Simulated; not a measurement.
Relaxation of a periodic cell of 37 atoms, Si12O24F (host SiO2, host structure P3_121, interstitial F), cell charge -1, to a largest force component of 0.03 eV/Å in at most 60 steps.

All numbers below come from an electronic-structure code, DFT r2SCAN, scalar-relativistic, plane waves, PAW. Settings: PAW set soft_1, cutoff 500 eV, k mesh 2x2x1, gaussian smearing 0.02 eV, no spin polarisation.

```xyz
37
Lattice="-2.4583 4.2578 5.4070 4.9165 0.0000 5.4070 4.9165 8.5156 0.0000" Properties=species:S:1:pos:R:3
Si -0.146 4.258 7.209
Si 3.760 10.518 3.605
Si 1.302 2.255 0.000
O 2.755 2.496 4.765
O 5.213 10.277 4.246
O 0.784 4.882 8.370
O 1.377 1.138 1.161
O 3.835 3.120 7.851
O 5.701 3.634 6.049
Si 2.312 8.516 7.209
Si 1.302 6.260 3.605
Si 3.760 6.513 0.000
O 5.213 6.754 4.765
O 2.755 6.019 4.246
O 3.243 9.139 8.370
O 3.835 5.396 1.161
O 6.294 7.378 7.851
O 8.159 7.892 6.049
Si 4.770 4.258 7.209
Si 3.760 2.002 3.605
Si 3.760 6.513 5.407
O 0.297 6.754 4.765
O 2.755 6.019 9.653
O 0.784 4.882 2.963
O 3.835 5.396 6.568
O 3.835 3.120 2.444
O 3.243 7.892 6.049
Si 7.229 8.516 7.209
Si 6.219 6.260 3.605
Si 1.302 2.255 5.407
O 2.755 11.012 4.765
O 5.213 10.277 9.653
O 3.243 9.139 2.963
O 6.294 9.653 6.568
O 6.294 7.378 2.444
O 0.784 3.634 6.049
F 1.900 8.771 4.610
```

Task: Where does it end, and by what steps?

Result: The forces met the threshold. Limits of this set-up: coarse k mesh, a small cell, in which the defect meets its images, a typed lattice constant that wasn't relaxed here, charged cell in a uniform background, uncorrected. After 8 steps the energy has fallen by 2.596 eV; O15 moved furthest, 0.44 Å. Joined: Si12–F37 (2.23 → 1.72 Å).

```
step  energy less start (eV)  largest force component (eV/Å)  accepted
   0                  0.0000                           3.532       yes
   1                 -1.0610                           3.012       yes
   2                 -2.0458                           0.750       yes
   3                 -2.3009                           1.107       yes
   4                 -2.4845                           0.583       yes
   5                 -2.5353                           0.409       yes
   6                 -2.5897                           0.111       yes
   7                 -2.5918                           0.105       yes
   8                 -2.5959                           0.010       yes
```

```xyz
37
Lattice="-2.4583 4.2578 5.4070 4.9165 0.0000 5.4070 4.9165 8.5156 0.0000" Properties=species:S:1:pos:R:3
Si -0.283 4.207 7.189
Si 3.840 10.482 3.521
Si 1.256 2.219 -0.116
O 2.742 2.536 4.810
O 5.267 10.224 4.240
O 0.591 4.879 8.374
O 1.338 1.102 1.041
O 3.991 3.158 7.840
O 5.772 3.623 5.974
Si 2.188 8.581 7.382
Si 1.415 6.258 3.598
Si 3.823 6.204 -0.176
O 5.124 7.053 4.813
O 2.713 6.099 4.533
O 2.938 9.207 8.674
O 3.787 5.517 1.349
O 6.522 7.293 7.803
O 8.289 7.752 5.878
Si 4.958 4.267 7.210
Si 3.641 1.981 3.592
Si 3.781 6.660 5.602
O 0.194 6.660 4.555
O 2.657 5.991 9.583
O 1.063 4.811 2.934
O 4.045 5.469 6.660
O 3.684 3.101 2.431
O 3.343 7.952 6.443
Si 7.443 8.396 7.056
Si 6.031 6.388 3.652
Si 1.303 2.180 5.449
O 2.803 11.016 4.621
O 5.048 10.471 9.559
O 3.508 9.140 2.704
O 6.386 9.523 6.526
O 6.065 7.372 2.361
O 0.735 3.519 6.143
F 1.728 8.886 4.638
```

Whether the end is a true minimum wasn't checked by a vibrational analysis.

The run took 2.4 min on 4 threads of Arm Neoverse V1 (shared host), peak memory 2.2 GiB.
